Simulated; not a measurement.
**Co: substituted relatives**

What happens to the structure of Co under Co → Ni; Co → Fe? Each swap replaces an element on all its sites; cell and atoms are relaxed again.

Computed with an electronic-structure code (DFT PBE, scalar-relativistic, plane waves, PAW, unless a step's input says otherwise).

1 further run of the same task is left out (it didn't finish).

### 1 The system as given

Symmetry: P6_3/mmc, No. 194, hexagonal system. Conventional cell: a = 2.492 Å, b = 2.492 Å, c = 8.093 Å, α = 90.00°, β = 90.00°, γ = 120.00°. Around Co (site symmetry -3m) lie 12 Co at 2.48 to 2.49 Å. Co (site symmetry -6m2) is surrounded by 12 Co at 2.48 to 2.49 Å.

Coordinates:

```cif
data_structure
_symmetry_space_group_name_H-M 'P6_3/mmc'
_symmetry_Int_Tables_number 194
_cell_length_a 2.4916
_cell_length_b 2.4916
_cell_length_c 8.0933
_cell_angle_alpha 90.000
_cell_angle_beta 90.000
_cell_angle_gamma 120.000
_cell_volume 43.51
loop_
_atom_site_label
_atom_site_type_symbol
_atom_site_symmetry_multiplicity
_atom_site_Wyckoff_symbol
_atom_site_fract_x
_atom_site_fract_y
_atom_site_fract_z
_atom_site_occupancy
Co1 Co 2 a 0.00000 0.00000 0.00000 1
Co2 Co 2 c 0.33333 0.66667 0.25000 1
```

It goes back to an entry of the Materials Project.

It is the result of an earlier relaxation at this level (volume 10.88 Å³/atom; gap on the mesh: none (metal), site moments up to 1.7 μB).

### 2 Swap Co → Ni

The start of Ni: fractional positions of relaxed Co, cell scaled by 0.989, a guess from tabulated radii. Atoms that may carry a moment start with parallel spins.

### 3 Quick check of gap, pressure and forces (Ni)

input.yaml

```yaml
crystal:
  lattice:
    - [2.4651588541, 0.0, 0.0]
    - [-1.2325794271, 2.134890192, 0.0]
    - [0.0, 0.0, 8.007446261]
  atoms:
    - { symbol: Ni, position: [0.0, 0.0, 0.0], spin: 2.0 }
    - { symbol: Ni, position: [0.3333333333, 0.6666666667, 0.25], spin: 2.0 }
    - { symbol: Ni, position: [0.0, 0.0, 0.5], spin: 2.0 }
    - { symbol: Ni, position: [0.6666666667, 0.3333333333, 0.75], spin: 2.0 }
basis:
  ecutwfc: 420
kpoints:
  mp_grid: { grid: [12, 12, 2] }
hamiltonian:
  xc: pbe
scf:
  occupations: { method: gaussian, width: 0.1 }
  lower_state_search: "off"
output:
  forces: true
  stress: true
  eigenvalues: true
  populations: true
magnetization:
  spin_polarized: true
```

The run is started by

```console
$ dft run input.yaml --threads 1 --pin off --max-ram 2560MiB --backend cpu --events-out ev --progress --plain --runs-dir out
```

What it wrote, cut to the lines that bear on the results:

```text
[...]
SCF converged after 12 iterations
Magnetization: 2.8315 μB (37.4158 up, 34.5842 down)
Absolute magnetization: 3.1662 μB (∫|ρ↑−ρ↓|, with the PAW one-centre terms)
Spin contamination: 0.0286 ħ² per cell (⟨S²⟩ above its minimum at these occupations)
Per-site moments (μB) at R_I (Å): [(0.7421964001184451, 1.0131993510603845), (0.7463536957076286, 1.0131993510603847), (0.742196400118445, 1.0131993510603847), (0.7463536957076278, 1.0131993510603845)]
Free energy (F): -23358.813182 eV
[...]
E sigma→0 (E₀):  -23358.796968 eV
Entropy (-TS):   -0.032428 eV (-8.107 meV/atom)
Fermi energy:    18.954256 eV
[...]
--- Forces (eV/Å), atoms counted from 1 ---
  atom   1  Ni     0.00000000    -0.00000000     0.00000000
  atom   2  Ni    -0.00000000    -0.00000000     0.00000000
  atom   3  Ni    -0.00000000    -0.00000000     0.00000000
  atom   4  Ni     0.00000000     0.00000000     0.00000000
[...]
--- Stress (GPa, compression-positive) ---
        7.188248       0.000000       0.000000
        0.000000       7.188248       0.000000
        0.000000       0.000000       9.674820
  P = ⅓ Tr σ = 8.0171 GPa (80.171 kbar)
--- Band table (eV; the first three rows and the last of 76) ---
[...]
--- Löwdin populations: 4 sites ---
  site symbol       q [e]    m [muB]
     0     Ni     17.7840     0.7357
     1     Ni     17.7800     0.7406
     2     Ni     17.7840     0.7357
     3     Ni     17.7800     0.7406
  spilling = 0.012111 (of n_electrons = 72.000000)
```

It took 8 s on 1 thread of Intel Xeon Platinum 8488C (Sapphire Rapids), shared host; peak memory 0.45 GiB.

Per atom:

```tsv
atom	moment in the atom's sphere (μB)	Löwdin electrons
Ni1	0.74	17.78
Ni2	0.75	17.78
Ni3	0.74	17.78
Ni4	0.75	17.78
```

The Löwdin counts miss 0.87 of the 72 electrons, which the atomic orbitals do not span, so they are no charges.

From the probe: pressure 8.0 GPa, largest force 0.00 eV/Å, gap on this mesh none (metal). With stress or forces this large, a rough relaxation on a coarse mesh goes ahead of the careful one.

### 4 Coarse relaxation (Ni)

input.yaml

```yaml
crystal:
  lattice:
    - [2.4651588541, 0.0, 0.0]
    - [-1.2325794271, 2.134890192, 0.0]
    - [0.0, 0.0, 8.007446261]
  atoms:
    - { symbol: Ni, position: [0.0, 0.0, 0.0], spin: 0.82 }
    - { symbol: Ni, position: [0.3333333333, 0.6666666667, 0.25], spin: 0.82 }
    - { symbol: Ni, position: [0.0, 0.0, 0.5], spin: 0.82 }
    - { symbol: Ni, position: [0.6666666667, 0.3333333333, 0.75], spin: 0.82 }
basis:
  ecutwfc: 420
kpoints:
  mp_grid: { grid: [12, 12, 4] }
hamiltonian:
  xc: pbe
scf:
  occupations: { method: gaussian, width: 0.1 }
output:
  forces: true
  stress: true
  eigenvalues: true
  populations: true
magnetization:
  spin_polarized: true
relax:
  adjacent_minimum: "off"
  f_tol: 0.05
  max_steps: 60
  cell: { stress_tol: 0.5 }
```

The run is started by

```console
$ dft run input.yaml --threads 1 --pin off --max-ram 2560MiB --backend cpu --events-out ev --progress --plain --runs-dir out
```

What it wrote:

```text
Warning: RAYON_NUM_THREADS=1 ignored (pool sized by the plan → 1); use --threads N
Engine: dft, x86_64-unknown-linux-gnu
Pseudopotentials: kind: paw
Pseudopotential: Ni, paw, valence charge 18, recommended cutoff 420 eV (normal), Ni.paw
Functional definition: PBE
  parameter kappa = 0.804
  parameter beta = 0.06672455060314922
  exchange = pbe_x(kappa = kappa, mu = beta*pi^2/3)
  correlation = pbe_c(beta = beta)
Crystal: 4 atoms, lattice volume = 42.142 Å³
Basis set: ecut = 420 eV, 789 PW (Γ), exchange–correlation on 36×36×108 points (8 copies of the dense FFT grid, shifted against one another)
Bands: 46, of which v1, the nominal top of the filled ones, is band 36 counted from 1 (35 counted from 0)
Symmetry: 24 space group operations
Space group: P63/mmc (ITA 194), of the structure as read, at distance tolerance 3.5e-5 Å
Magnetic group: BNS 194.263 (UNI 1493), of the structure as read, at distance tolerance 3.5e-5 Å
k-points: 57 of 576
Non-local potential: Ni, projectors of the file, l = 0: 3, l = 1: 2, l = 2: 3, l = 3: 1
PAW form: soft (Blöchl's): semilocal exchange-correlation on the pseudo side does not see the compensation charge
PAW one-centre angular grid: Ni, 590 points (default); XC on 64 Gauss nodes
Initial density: superposition of atomic densities (chi_scale 0.1, normalization cell)
Starting moments: Σ|m| = 3.28 μB on 4 of 4 sites
Initial wavefunctions: pseudopotential atomic-orbital guess
Functional: x = pbe(κ = 0.804, μ = 0.2195149727645171), c = pbe(β = 0.06672455060314922)
SCF iter   1: F=—  HF=-23355.627127 eV  |F-HF|=—  |Δ(HF+E_count)|=         —  Δρ=7.26e-2 (↑2.52e-2 ↓7.26e-2)  dr2=2.43e0  dr2_m=2.26e-1  M=3.292 μB ∫|m|=3.469 μB  β_m=0.30  ethr=3.10e-3  ⟨swp⟩=5.2  Hψ=16363  notcnv=0  defer=133
Mixer restart at iter 1: flushing history
preconditioner: auto → Kerker (q_TF=auto, 2.983 Å⁻¹)  [metal: Δε(μ)=0.005 eV  Ē_g=9.643 eV  σ=0.100 eV  W_gap=0.03  n_scr=12 (ndim 8)  ℏωp=36.2 eV  f_vac=0.000  D(μ)=5.69/eV (n_scr^D=78)]
spin=Collinear: Kerker preconditioning applied to the charge; magnetization (m = ρ↑ − ρ↓) channel mixes plain (no charge-response kernel on spin).
SCF iter   2: F=—  HF=-23355.284513 eV  |F-HF|=—  |Δ(HF+E_count)|=   3.43e-1  Δρ=2.15e-2 (↑2.15e-2 ↓1.48e-2)  dr2=5.18e-2  dr2_m=7.82e-2  M=3.142 μB ∫|m|=3.377 μB  β_m=0.30  ethr=3.10e-3  ⟨swp⟩=2.5  Hψ=8533  notcnv=0  defer=349
SCF iter   3: F=—  HF=-23356.535453 eV  |F-HF|=—  |Δ(HF+E_count)|=         —  Δρ=1.78e-2 (↑1.78e-2 ↓1.05e-2)  dr2=8.61e-2  dr2_m=1.92e-2  M=3.020 μB ∫|m|=3.288 μB  β_m=0.30  ethr=7.20e-5  ⟨swp⟩=2.1  Hψ=8803  notcnv=0  defer=349
Mixer restart at iter 3: flushing history
SCF iter   4: F=—  HF=-23357.431278 eV  |F-HF|=—  |Δ(HF+E_count)|=   8.96e-1  Δρ=1.36e-2 (↑1.36e-2 ↓1.14e-2)  dr2=9.92e-2  dr2_m=6.39e-3  M=2.944 μB ∫|m|=3.237 μB  β_m=0.65  ethr=7.20e-5  ⟨swp⟩=2.2  Hψ=8599  notcnv=0  defer=349
SCF iter   5: F=—  HF=-23358.491853 eV  |F-HF|=—  |Δ(HF+E_count)|=    1.06e0  Δρ=1.38e-2 (↑6.21e-3 ↓1.38e-2)  dr2=9.68e-2  dr2_m=9.22e-3  M=2.802 μB ∫|m|=3.130 μB  β_m=0.81  ethr=7.20e-5  ⟨swp⟩=2.0  Hψ=9732  notcnv=0  defer=349
SCF iter   6: F=—  HF=-23358.795231 eV  |F-HF|=—  |Δ(HF+E_count)|=   3.03e-1  Δρ=5.71e-3 (↑4.43e-3 ↓5.71e-3)  dr2=2.60e-2  dr2_m=9.28e-4  M=2.700 μB ∫|m|=3.034 μB  β_m=0.74  ethr=7.20e-5  ⟨swp⟩=2.0  Hψ=8584  notcnv=0  defer=359
SCF iter   7: F=—  HF=-23358.817526 eV  |F-HF|=—  |Δ(HF+E_count)|=   2.23e-2  Δρ=3.33e-3 (↑2.03e-3 ↓3.33e-3)  dr2=5.84e-3  dr2_m=3.73e-4  M=2.681 μB ∫|m|=3.021 μB  β_m=0.62  ethr=3.61e-5  ⟨swp⟩=2.0  Hψ=9006  notcnv=0  defer=369
SCF iter   8: F=—  HF=-23358.817105 eV  |F-HF|=—  |Δ(HF+E_count)|=   4.21e-4  Δρ=1.21e-3 (↑6.47e-4 ↓1.21e-3)  dr2=4.23e-4  dr2_m=8.97e-5  M=2.674 μB ∫|m|=3.018 μB  β_m=0.78  ethr=8.11e-6  ⟨swp⟩=2.4  Hψ=7750  notcnv=0  defer=369
SCF iter   9: F=—  HF=-23358.817259 eV  |F-HF|=—  |Δ(HF+E_count)|=   1.53e-4  Δρ=2.04e-3 (↑1.26e-3 ↓2.04e-3)  dr2=2.83e-3  dr2_m=7.83e-5  M=2.671 μB ∫|m|=3.018 μB  β_m=0.78  ethr=5.88e-7  ⟨swp⟩=2.0  Hψ=9484  notcnv=0  defer=355
SCF iter  10: F=—  HF=-23358.817135 eV  |F-HF|=—  |Δ(HF+E_count)|=   1.23e-4  Δρ=5.54e-4 (↑3.45e-4 ↓5.54e-4)  dr2=2.21e-4  dr2_m=5.75e-6  M=2.671 μB ∫|m|=3.019 μB  β_m=0.89  ethr=5.88e-7  ⟨swp⟩=2.0  Hψ=8314  notcnv=0  defer=367
SCF iter  11: F=—  HF=-23358.817136 eV  |F-HF|=—  |Δ(HF+E_count)|=   1.71e-7  Δρ=1.57e-4 (↑3.00e-5 ↓1.57e-4)  dr2=9.36e-6  dr2_m=1.81e-6  M=2.671 μB ∫|m|=3.019 μB  β_m=0.94  ethr=3.07e-7  ⟨swp⟩=2.0  Hψ=7313  notcnv=0  defer=369
SCF iter  12: F=—  HF=-23358.817138 eV  |F-HF|=—  |Δ(HF+E_count)|=   2.12e-6  Δρ=1.27e-4 (↑4.81e-5 ↓1.27e-4)  dr2=9.90e-6  dr2_m=6.13e-7  M=2.671 μB ∫|m|=3.019 μB  β_m=0.97  ethr=1.30e-8  ⟨swp⟩=1.0  Hψ=5284  notcnv=0  defer=369
SCF iter  13: F=—  HF=-23358.817137 eV  |F-HF|=—  |Δ(HF+E_count)|=   1.07e-6  Δρ=7.70e-6 (↑5.87e-6 ↓7.70e-6)  dr2=3.41e-8  dr2_m=6.98e-9  M=2.671 μB ∫|m|=3.019 μB  β_m=0.96  ethr=1.30e-8  ⟨swp⟩=1.6  Hψ=5975  notcnv=0  defer=369
SCF iter  14: F=—  HF=-23358.817137 eV  |F-HF|=—  |Δ(HF+E_count)|=   1.67e-8  Δρ=1.22e-5 (↑4.00e-6 ↓1.22e-5)  dr2=7.25e-8  dr2_m=7.41e-9  M=2.671 μB ∫|m|=3.019 μB  β_m=0.96  ethr=4.74e-11  ⟨swp⟩=2.3  Hψ=8613  notcnv=0  defer=369
SCF iter  15: F=-23358.817137 eV  HF=-23358.817137 eV  |F-HF|=3.65e-9  |Δ(HF+E_count)|=   2.20e-9  Δρ=2.20e-6 (↑1.54e-6 ↓2.20e-6)  dr2=3.31e-9  dr2_m=5.88e-11  M=2.671 μB ∫|m|=3.019 μB  ethr=4.74e-11  ⟨swp⟩=7.0  Hψ=20620  notcnv=0
SCF 1 converged in 15 iterations: F = -23358.817137 eV  dr2 = 3.31e-9
relax step   1: F+E_penalty+E_count = -23358.81713657 eV  Δ(F+E_penalty+E_count) = +0.000e0 eV  max|allowed force component| = 3.932e-17 eV/Å  Δτ_max = 0.0000 Å  P = +7.685 GPa  Ω = 42.142 Å³  (15 SCF iters, dr2 threshold 1.00e-7 eV, accepted)
[... 20 lines left out ...]
relax step   2: F+E_penalty+E_count = -23358.84366449 eV  Δ(F+E_penalty+E_count) = -2.653e-2 eV  max|allowed force component| = 3.759e-17 eV/Å  Δτ_max = 0.0000 Å  P = +3.846 GPa  Ω = 42.869 Å³  energy of the carried Pulay correction = -2.918e-4 eV  (12 SCF iters, dr2 threshold 4.00e-7 eV, accepted)
[... 17 lines left out ...]
relax step   3: F+E_penalty+E_count = -23358.85335841 eV  Δ(F+E_penalty+E_count) = -9.694e-3 eV  max|allowed force component| = 5.551e-17 eV/Å  Δτ_max = 0.0000 Å  P = +0.233 GPa  Ω = 43.624 Å³  energy of the carried Pulay correction = -5.903e-4 eV  (12 SCF iters, dr2 threshold 4.00e-7 eV, accepted)
[... 12 lines left out ...]
relax step   4: F+E_penalty+E_count = -23358.85383226 eV  Δ(F+E_penalty+E_count) = -4.739e-4 eV  max|allowed force component| = 4.973e-17 eV/Å  Δτ_max = 0.0000 Å  P = +0.217 GPa  Ω = 43.624 Å³  stress off target by 3.84e-1 GPa  SCF on the basis re-selected at this cell (its energy is not comparable with the rows above)  (7 SCF iters)
basis re-selected at this cell: Δ(F+E_penalty+E_count) = -4.739e-4 eV, ΔP = -0.017 GPa vs the last step (what re-selecting the basis moved, of the pressure what is left beyond the Pulay correction that the steps carried, after the strain that the cell walked since its last selection, with what the two solves' SCF thresholds leave and, on support functions, any second-order correction that the steps lacked; it is no measure of the basis error at this ecutwfc). The dense FFT grid was sized anew with the basis: this SCF ran on 18×18×60 points, the steps before it on 18×18×54, so part of this shift can come from that change (see relax.cell in the input reference). This SCF's stress stands 3.84e-1 GPa from its target on what of the cell is left free (relax.cell.stress_tol is 5.00e-1 GPa) and its largest allowed force component is 4.97e-17 eV/Å (relax.f_tol is 5.00e-2 eV/Å): within both
SCF converged after 7 iterations
Magnetization: 2.7134 μB (37.3567 up, 34.6433 down)
Absolute magnetization: 3.0845 μB (∫|ρ↑−ρ↓|, with the PAW one-centre terms)
Spin contamination: 0.0305 ħ² per cell (⟨S²⟩ above its minimum at these occupations)
Per-site moments (μB) at R_I (Å): [(0.7132133567632264, 1.026444581704826), (0.7223869618951398, 1.026444581704826), (0.7132133567632265, 1.026444581704826), (0.7223869618951395, 1.026444581704826)]
Free energy (F): -23358.853832 eV
Harris-Foulkes:  -23358.853832 eV  (|F-HF|=1.77e-9)
Internal energy: -23358.818925 eV  (E = F + TS)
E sigma→0 (E₀):  -23358.836378 eV
Entropy (-TS):   -0.034908 eV (-8.727 meV/atom)
Fermi energy:    18.144727 eV
--- Per-component energies (eV) ---
  E_band       = -1140.978683
  E_kinetic    = 1128.035552
  E_local      = -13763.529289  (includes V_loc(G=0)·N_el)
  E_nonlocal   = 2542.052723
  E_hartree    = 5744.724462
  E_xc         = -339.124496
  E_vxc        = -437.295724  (∫ρ·V_xc dr)
  E_paw        = -6518.331651  (= ΣΔE_a)
  E_vpaw       = -2099.700026  (= ΣTr[D̂ρ^β])
  E_aug_tail   = 0.002072  (compensation charges beyond the density's cutoff)
  E_ewald      = -12152.648297
  E_smearing   = -0.034908  (= −TS)
  E_closure    = -0.000000  (closes the sum)
  Σ components = -23358.853832   (vs F -23358.853832, Δ=0.00e0)
--- Forces (eV/Å), atoms counted from 1 ---
  atom   1  Ni     0.00000000    -0.00000000     0.00000000
  atom   2  Ni    -0.00000000    -0.00000000     0.00000000
  atom   3  Ni     0.00000000     0.00000000     0.00000000
  atom   4  Ni     0.00000000     0.00000000    -0.00000000
  max |Σ_I F_I| component: 4.63e-18 eV/Å
--- Stress (GPa, compression-positive) ---
        0.132872       0.000000       0.000000
        0.000000       0.132872      -0.000000
        0.000000      -0.000000       0.383848
  P = ⅓ Tr σ = 0.2165 GPa (2.165 kbar)
--- Band table (eV; the first three rows and the last of 114) ---
  k-point 0 ↑: bands = ["-85.5777", "-85.5696", "-85.5439", "-85.5358", "-46.0404", "-45.9512", "-45.9118", "-45.8680", "-45.8680", "-45.8591", "-45.8591", "-45.8411", "-45.8411", "-45.8321", "-45.8321", "-45.8214", "9.0178", "11.2412", "11.2490", "13.2216", "15.3012", "15.3670", "15.6464", "15.6559", "15.6559", "15.6598", "15.6598", "15.8711", "15.8711", "15.9093", "15.9093", "16.6276", "16.6276", "16.8877", "16.8877", "17.1140", "17.1140", "17.4446", "17.4446", "17.7275", "23.6787", "32.3842", "32.3984", "40.2870", "40.9505", "41.7075"]
[... 3 lines left out ...]
--- Relaxed structure (3 steps of the walk, 3 accepted, 1 SCFs on fresh bases) ---
  F+E_penalty+E_count = -23358.85383226 eV   max|allowed force component| = 4.973e-17 eV/Å   (the final SCF, on the basis selected at the relaxed cell)
  cell:  # Å, volume = 43.6235 Å³
    - [2.488350501102609, 2.913917426600944e-11, 0.0]
    - [-1.2441752505765395, 2.154974747460028, 0.0]
    - [0.0, 0.0, 8.135178518471388]
  atoms:
    - { symbol: Ni, position: [-2.6662698699668215e-35, -6.79821237261593e-36, 0.0] }
    - { symbol: Ni, position: [0.33333333333333337, 0.6666666666666669, 0.25000000000000006] }
    - { symbol: Ni, position: [-2.2767289676810392e-35, -2.7897631737365884e-37, 0.5000000000000001] }
    - { symbol: Ni, position: [0.6666666666666667, 0.33333333333333337, 0.7500000000000002] }
--- Löwdin populations: 4 sites ---
  site symbol       q [e]    m [muB]
     0     Ni     17.7828     0.7058
     1     Ni     17.7794     0.7152
     2     Ni     17.7828     0.7058
     3     Ni     17.7794     0.7152
  spilling = 0.012159 (of n_electrons = 72.000000)
```

It took 48 s on 1 thread of Intel Xeon Platinum 8488C (Sapphire Rapids), shared host; peak memory 0.53 GiB.

Relaxation path:

```csv
step,E - E(step 1) (eV/cell),largest force component (eV/Å),pressure (GPa),volume (Å³)
1,0.0000,0.0000,7.68,42.14
2,-0.0265,0.0000,3.85,42.87
3,-0.0362,0.0000,0.23,43.62
4,-0.0367,0.0000,0.22,43.62
```

Step 1 is the start. Step 4 repeats the geometry before it on a plane-wave basis chosen anew for that cell, so its energy need not be comparable with the rows above.

|  | before | after | change |
| --- | --- | --- | --- |
| a (Å) | 2.465 | 2.488 | +0.9 % |
| b (Å) | 2.465 | 2.488 | +0.9 % |
| c (Å) | 8.007 | 8.135 | +1.6 % |
| volume (Å³/atom) | 10.54 | 10.91 | +3.5 % |
| shortest distance (Å) | 2.456 | 2.488 | +1.3 % |
| space group (0.01 Å) | P6_3/mmc | P6_3/mmc | same |

The run keeps the 24 symmetry operations of the start, so it could not have lowered the symmetry.

Site by site:

```tsv
atom	moment in the atom's sphere (μB)	Löwdin electrons
Ni1	0.71	17.78
Ni2	0.72	17.78
Ni3	0.71	17.78
Ni4	0.72	17.78
```

The Löwdin counts miss 0.88 of the 72 electrons, which the atomic orbitals do not span, so they are no charges.

(Part 1 of 4 ends here.)
